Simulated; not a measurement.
# Cu3Sn: a line through a two-coordinate scan

How does the energy of Cu3Sn (P6_3/mmc, No. 194; 8 atoms in the cell) vary with volume per atom, at c/a of the conventional cell = 0.837?

Computed with an electronic-structure code (DFT PBE, scalar-relativistic, plane waves, PAW, unless a step's input says otherwise).

15 further runs of the same task are left out: 15 set aside as unsound or not needed.

## (1) Starting point

Symmetry: P6_3/mmc, No. 194, hexagonal system. Conventional cell: a = 5.591 Å, b = 5.591 Å, c = 4.318 Å, α = 90.00°, β = 90.00°, γ = 120.00°. Cu (site symmetry mm2) is surrounded by 8 Cu at 2.60 to 2.99 Å and 4 Sn at 2.76 to 2.80 Å. Sn (site symmetry -6m2) is surrounded by 12 Cu at 2.76 to 2.80 Å.

Coordinates:

```cif
data_structure
_symmetry_space_group_name_H-M 'P 1'
_symmetry_Int_Tables_number 1
_cell_length_a 5.5914
_cell_length_b 5.5914
_cell_length_c 4.3175
_cell_angle_alpha 90.000
_cell_angle_beta 90.000
_cell_angle_gamma 120.000
_cell_volume 116.90
loop_
_atom_site_label
_atom_site_type_symbol
_atom_site_fract_x
_atom_site_fract_y
_atom_site_fract_z
_atom_site_occupancy
Cu1 Cu 0.15529 0.84471 0.75000 1
Cu2 Cu 0.31057 0.15529 0.25000 1
Cu3 Cu 0.84471 0.68943 0.25000 1
Cu4 Cu 0.15529 0.31057 0.75000 1
Cu5 Cu 0.68943 0.84471 0.75000 1
Cu6 Cu 0.84471 0.15529 0.25000 1
Sn1 Sn 0.33333 0.66667 0.25000 1
Sn2 Sn 0.66667 0.33333 0.75000 1
```

It goes back to an entry of the Materials Project, which need not be the stable form.

This cell was relaxed beforehand with the same method: volume 14.61 Å³/atom, gap on the mesh none (metal).

## (2) What is varied

The energy is mapped over volume and the cell's shape.

- volume per atom: 7 values from 13.44 to 15.78 Å³
- c/a of the conventional cell: 7 values from 0.684 to 0.871

Nothing else is relaxed (fractional coordinates fixed). Energies count from the relaxed crystal. Points are written as (first, second).

## (3) Grid point (13.44 Å³, 0.837)

File input.yaml:

```yaml
crystal:
  lattice:
    - [5.2943334913, 0.0, 0.0]
    - [-2.6471667457, 4.5850272995, 0.0]
    - [0.0, 0.0, 4.4302982655]
  atoms:
    - { symbol: Cu, position: [0.1552867446, 0.8447132554, 0.75] }
    - { symbol: Cu, position: [0.3105734891, 0.1552867446, 0.25] }
    - { symbol: Cu, position: [0.8447132554, 0.6894265109, 0.25] }
    - { symbol: Cu, position: [0.1552867446, 0.3105734891, 0.75] }
    - { symbol: Cu, position: [0.6894265109, 0.8447132554, 0.75] }
    - { symbol: Cu, position: [0.8447132554, 0.1552867446, 0.25] }
    - { symbol: Sn, position: [0.3333333333, 0.6666666667, 0.25] }
    - { symbol: Sn, position: [0.6666666667, 0.3333333333, 0.75] }
basis:
  ecutwfc: 520.0
kpoints:
  mp_grid: { grid: [9, 9, 10] }
hamiltonian:
  xc: pbe
  pseudopotentials: { kind: paw, paw: { folder: soft_1 } }
scf:
  occupations: { method: gaussian, width: 0.15 }
output:
  forces: true
  stress: true
  eigenvalues: true
  write_density: true
  write_potential: true
  elf: true
  volumetric_format: npy
```

On the command line:

```bash
dft run input.yaml --threads 4 --pin off --max-ram 8192MiB --backend cpu --events-out ev --progress --plain --runs-dir out
```

The program printed (excerpt; [...] marks lines left out):

```text
Warning: RAYON_NUM_THREADS=4 ignored (pool sized by the plan → 4); use --threads N
[...]
Pseudopotentials: kind: paw
Pseudopotential: Cu, paw, valence charge 19, recommended cutoff 420 eV (normal), <dir>
Pseudopotential: Sn, paw, valence charge 14, recommended cutoff 420 eV (normal), <dir>
Functional definition: PBE
[...]
Crystal: 8 atoms, lattice volume = 107.544 Å³
Basis set: ecut = 520 eV, 2885 PW (Γ), exchange–correlation on 80×80×72 points (8 copies of the dense FFT grid, shifted against one another)
Bands: 86, of which v1, the nominal top of the filled ones, is band 71 counted from 1 (70 counted from 0)
Symmetry: 24 space group operations
Space group: P63/mmc (ITA 194), of the structure as read, at distance tolerance 4.8e-5 Å
k-points: 72 of 810
[...]
SCF iter   1: F=—  HF=-51804.680249 eV  |F-HF|=—  |Δ(HF+E_count)|=         —  Δρ=2.20e-1  dr2=3.30e1  ethr=3.10e-3  ⟨swp⟩=5.6  Hψ=22563  notcnv=0  defer=62
[...]
SCF iter   9: F=-51799.172670 eV  HF=-51799.172670 eV  |F-HF|=5.73e-8  |Δ(HF+E_count)|=   3.54e-7  Δρ=9.15e-6  dr2=9.63e-8  ethr=7.04e-11  ⟨swp⟩=12.9  Hψ=49020  notcnv=0
[...]
SCF converged after 9 iterations
Free energy (F): -51799.172670 eV
[...]
E sigma→0 (E₀):  -51799.158268 eV
Entropy (-TS):   -0.028804 eV (-3.600 meV/atom)
Fermi energy:    17.137230 eV
[...]
--- Forces (eV/Å), atoms counted from 1 ---
  atom   1  Cu     0.36368353    -0.20997278     0.00000000
  atom   2  Cu     0.36368353     0.20997278     0.00000000
  atom   3  Cu     0.00000000    -0.41994557     0.00000000
  atom   4  Cu    -0.00000000     0.41994557     0.00000000
  atom   5  Cu    -0.36368353    -0.20997278     0.00000000
  atom   6  Cu    -0.36368353     0.20997278     0.00000000
  atom   7  Sn     0.00000000    -0.00000000     0.00000000
  atom   8  Sn    -0.00000000     0.00000000     0.00000000
[...]
--- Stress (GPa, compression-positive) ---
       15.187399      -0.000000       0.000000
       -0.000000      15.187399       0.000000
        0.000000       0.000000       5.154783
  P = ⅓ Tr σ = 11.8432 GPa (118.432 kbar)
--- Band table (eV; the first three rows and the last of 72) ---
[...]
```

Wall time 32 s (4 threads of Intel Xeon Platinum 8259CL at 2.50GHz (Skylake/Cascade Lake), shared host); peak memory 1.1 GiB.

Density in a lattice plane of the grid's cell (edges 5.29 and 5.29 Å, at 0.250 of the third edge), which holds Cu and Sn.

Ten even steps from '0' (0.17 e/Å³) to '9' (65.45 e/Å³):
```
000000000000000000000000
000000000000000000000000
000000000000000000000000
000000000000000000000110
000000000100000000013430
000000011110000000149830
000000111100000000156410
000000111000000000121000
000000000000000000000000
000000000000000000000000
000000000000000000000000
000000000000000000000000
000000000000000000000000
000000000000000000000000
000000001100000000001110
000000147410000000025630
000001499300000000159720
000001453000000000145200
000000110000000000011000
000000000000000000000000
```
Columns run along the first of these edges and rows up along the second, over one cell in 24 and 20 even steps from the bottom left corner. Atoms in the plane (fractional): Cu at (0.31, 0.16), Cu at (0.84, 0.69), Cu at (0.84, 0.16), Sn at (0.33, 0.67).

ELF in the same plane.

Values, 12 rows by 12 columns:
```
0.21 0.23 0.21 0.25 0.32 0.32 0.32 0.33 0.24 0.21 0.22 0.21
0.16 0.21 0.37 0.34 0.26 0.21 0.27 0.35 0.38 0.22 0.16 0.15
0.15 0.25 0.34 0.20 0.03 0.03 0.21 0.35 0.24 0.15 0.37 0.33
0.17 0.32 0.26 0.03 0.00 0.03 0.26 0.32 0.17 0.24 0.75 0.24
0.25 0.32 0.21 0.03 0.03 0.21 0.32 0.25 0.16 0.17 0.18 0.16
0.31 0.32 0.27 0.21 0.26 0.32 0.31 0.21 0.16 0.15 0.16 0.21
0.25 0.33 0.35 0.35 0.32 0.25 0.21 0.23 0.22 0.22 0.22 0.21
0.17 0.24 0.38 0.24 0.17 0.16 0.16 0.22 0.30 0.22 0.16 0.16
0.15 0.21 0.22 0.15 0.24 0.17 0.15 0.22 0.22 0.15 0.19 0.21
0.16 0.22 0.16 0.37 0.75 0.18 0.16 0.22 0.16 0.19 0.71 0.35
0.21 0.21 0.15 0.33 0.24 0.16 0.21 0.21 0.16 0.21 0.35 0.16
0.29 0.21 0.16 0.15 0.17 0.25 0.31 0.25 0.17 0.15 0.16 0.21
```
Columns run along the first of these edges and rows up along the second, over one cell in 12 and 12 even steps from the bottom left corner. Atoms in the plane (fractional): Cu at (0.31, 0.16), Cu at (0.84, 0.69), Cu at (0.84, 0.16), Sn at (0.33, 0.67).

Both are smooth fields of the valence electrons: close to the nuclei they are not physical.

On the map this point reads 59.7 meV/atom.

## (4) The run at (13.83 Å³, 0.837)

input.yaml, as its differences from that of step 3:

```diff
@@ -2,5 +2,5 @@
   lattice:
-    - [5.2943334913, 0.0, 0.0]
-    - [-2.6471667457, 4.5850272995, 0.0]
-    - [0.0, 0.0, 4.4302982655]
+    - [5.3450448484, 0.0, 0.0]
+    - [-2.6725224242, 4.628944623, 0.0]
+    - [0.0, 0.0, 4.4727335291]
   atoms:
@@ -27,5 +27 @@
   eigenvalues: true
-  write_density: true
-  write_potential: true
-  elf: true
-  volumetric_format: npy
```

On the command line:

```bash
dft run input.yaml --threads 4 --pin off --max-ram 8192MiB --backend cpu --events-out ev --progress --plain --runs-dir out
```

The program printed (excerpt; [...] marks lines left out):

```text
[...]
SCF converged after 9 iterations
Free energy (F): -51799.358719 eV
[...]
E sigma→0 (E₀):  -51799.343615 eV
Entropy (-TS):   -0.030207 eV (-3.776 meV/atom)
Fermi energy:    16.519261 eV
[...]
--- Forces (eV/Å), atoms counted from 1 ---
  atom   1  Cu     0.29293393    -0.16912548     0.00000000
  atom   2  Cu     0.29293393     0.16912548    -0.00000000
  atom   3  Cu     0.00000000    -0.33825097     0.00000000
  atom   4  Cu     0.00000000     0.33825097     0.00000000
  atom   5  Cu    -0.29293393    -0.16912548     0.00000000
  atom   6  Cu    -0.29293393     0.16912548    -0.00000000
  atom   7  Sn     0.00000000    -0.00000000    -0.00000000
  atom   8  Sn    -0.00000000     0.00000000     0.00000000
[...]
--- Stress (GPa, compression-positive) ---
       10.353994      -0.000000      -0.000000
        0.000000      10.353994      -0.000000
       -0.000000      -0.000000       1.450237
  P = ⅓ Tr σ = 7.3861 GPa (73.861 kbar)
--- Band table (eV; the first three rows and the last of 72) ---
[...]
```

Wall time 29 s (4 threads of Intel Xeon Platinum 8259CL at 2.50GHz (Skylake/Cascade Lake), shared host); peak memory 1.1 GiB.

Energy on the map's scale: 36.4 meV/atom.

## (5) Changed: basis.precision f64, hubbard.sites [{species: Cu, l: d, u_eff: 5.0}], hubbard.double_counting fll, n_extra_bands 16, eigensolver.kind davidson, ecutwfc left out

input.yaml, as its differences from that of step 4:

```diff
@@ -15,3 +15,3 @@
 basis:
-  ecutwfc: 520.0
+  precision: f64
 kpoints:
@@ -21,7 +21,10 @@
   pseudopotentials: { kind: paw, paw: { folder: soft_1 } }
+  hubbard: { sites: [{ species: Cu, l: d, u_eff: 5.0 }], double_counting: fll }
 scf:
   occupations: { method: gaussian, width: 0.15 }
+  n_extra_bands: 16
+  eigensolver: { kind: davidson }
 output:
   forces: true
+  eigenvalues: true
   stress: true
-  eigenvalues: true
```

On the command line:

```bash
dft run input.yaml --threads 4 --pin off --max-ram 8192MiB --backend cpu --events-out ev --progress --plain --runs-dir out
```

The program printed (excerpt; [...] marks lines left out):

```text
Warning: RAYON_NUM_THREADS=4 ignored (pool sized by the plan → 4); use --threads N
Cu: projections on atomic orbitals take those of the free atom [Ne] 3s2 3p6 3d10 4s1, of charge +0.00 (hamiltonian.pseudopotentials.projection_atoms); the dataset's partial waves leave at most 2.0e-6 of an orbital's norm unspanned inside its sphere
Sn: projections on atomic orbitals take those of the free atom [Kr] 4d10 5s2 5p2, of charge +0.00 (hamiltonian.pseudopotentials.projection_atoms); the dataset's partial waves leave at most 5.1e-6 of an orbital's norm unspanned inside its sphere
scf.n_extra_bands = 16 over 71 filled bands (N_el = 142.0): the run solves 87 bands
[...]
[... 4 set-up lines as earlier in the session ...]
[...]
SCF converged after 10 iterations
Free energy (F): -51796.567112 eV
[...]
E sigma→0 (E₀):  -51796.553774 eV
Entropy (-TS):   -0.026676 eV (-3.335 meV/atom)
Fermi energy:    16.229815 eV
[...]
--- Forces (eV/Å), atoms counted from 1 ---
  atom   1  Cu     0.27318672    -0.15772443     0.00000000
  atom   2  Cu     0.27318672     0.15772443    -0.00000000
  atom   3  Cu     0.00000000    -0.31544886     0.00000000
  atom   4  Cu     0.00000000     0.31544886    -0.00000000
  atom   5  Cu    -0.27318672    -0.15772443     0.00000000
  atom   6  Cu    -0.27318672     0.15772443    -0.00000000
  atom   7  Sn     0.00000000    -0.00000000     0.00000000
  atom   8  Sn    -0.00000000     0.00000000    -0.00000000
[...]
--- Stress (GPa, compression-positive) ---
       12.350402      -0.000000      -0.000000
       -0.000000      12.350402      -0.000000
       -0.000000      -0.000000       3.211569
  P = ⅓ Tr σ = 9.3041 GPa (93.041 kbar)
--- Band table (eV; the first three rows and the last of 72) ---
[...]
Occupation matrices written to <dir>
```

Run time: 30 s. Hardware: 4 threads of Intel Xeon Platinum 8259CL at 2.50GHz (Skylake/Cascade Lake), shared host; peak memory 1.1 GiB.

```csv
run,ending,energy change,pressure (GPa),gap (eV),force (eV/Å),cycles,time
step 4,converged,0,7.4,0.00,0.34,9,29 s
variant,converged,+349.0 meV/atom (U changed: no physical gain or loss),9.3,0.00,0.32,10,30 s
```

Changing the arithmetic precision, Hubbard U, band count, solver and cutoff moves the energy by +349.0 meV/atom, and the pressure goes from 7.4 to 9.3 GPa and the largest force goes from 0.34 to 0.32 eV/Å. The U term adds an energy of its own, so the shift says nothing about which run is better.

## (6) Grid point (14.61 Å³, 0.837)

input.yaml, as its differences from that of step 4:

```diff
@@ -2,5 +2,5 @@
   lattice:
-    - [5.3450448484, 0.0, 0.0]
-    - [-2.6725224242, 4.628944623, 0.0]
-    - [0.0, 0.0, 4.4727335291]
+    - [5.4435631369, 0.0, 0.0]
+    - [-2.7217815685, 4.7142639637, 0.0]
+    - [0.0, 0.0, 4.555173633]
   atoms:
```

On the command line:

```bash
dft run input.yaml --threads 4 --pin off --max-ram 8192MiB --backend cpu --events-out ev --progress --plain --runs-dir out
```

The program printed (excerpt; [...] marks lines left out):

```text
Warning: RAYON_NUM_THREADS=4 ignored (pool sized by the plan → 4); use --threads N
[...]
[... 4 set-up lines as earlier in the session ...]
[...]
Crystal: 8 atoms, lattice volume = 116.897 Å³
Basis set: ecut = 520 eV, 3143 PW (Γ), exchange–correlation on 90×90×72 points (8 copies of the dense FFT grid, shifted against one another)
Bands: 86, of which v1, the nominal top of the filled ones, is band 71 counted from 1 (70 counted from 0)
[... 1 set-up line as earlier in the session ...]
Space group: P63/mmc (ITA 194), of the structure as read, at distance tolerance 4.9e-5 Å
k-points: 72 of 810
[...]
SCF iter   1: F=—  HF=-51804.653384 eV  |F-HF|=—  |Δ(HF+E_count)|=         —  Δρ=2.08e-1  dr2=3.24e1  ethr=3.10e-3  ⟨swp⟩=5.6  Hψ=22800  notcnv=0  defer=47
[...]
SCF converged after 9 iterations
Free energy (F): -51799.502569 eV
[...]
E sigma→0 (E₀):  -51799.486953 eV
Entropy (-TS):   -0.031233 eV (-3.904 meV/atom)
Fermi energy:    15.386896 eV
[...]
--- Forces (eV/Å), atoms counted from 1 ---
  atom   1  Cu     0.17411637    -0.10052613     0.00000000
  atom   2  Cu     0.17411637     0.10052613    -0.00000000
  atom   3  Cu     0.00000000    -0.20105227     0.00000000
  atom   4  Cu    -0.00000000     0.20105227    -0.00000000
  atom   5  Cu    -0.17411637    -0.10052613     0.00000000
  atom   6  Cu    -0.17411637     0.10052613    -0.00000000
  atom   7  Sn    -0.00000000    -0.00000000    -0.00000000
  atom   8  Sn     0.00000000     0.00000000     0.00000000
[...]
--- Stress (GPa, compression-positive) ---
        2.724810       0.000000       0.000000
        0.000000       2.724810      -0.000000
        0.000000      -0.000000      -4.289644
  P = ⅓ Tr σ = 0.3867 GPa (3.867 kbar)
--- Band table (eV; the first three rows and the last of 72) ---
[...]
```

Wall time 20 s (4 threads of Intel Xeon Platinum 8259CL at 2.50GHz (Skylake/Cascade Lake), shared host); peak memory 1.1 GiB.

Energy on the map's scale: 18.5 meV/atom.

(Part 1 of 2 ends here.)
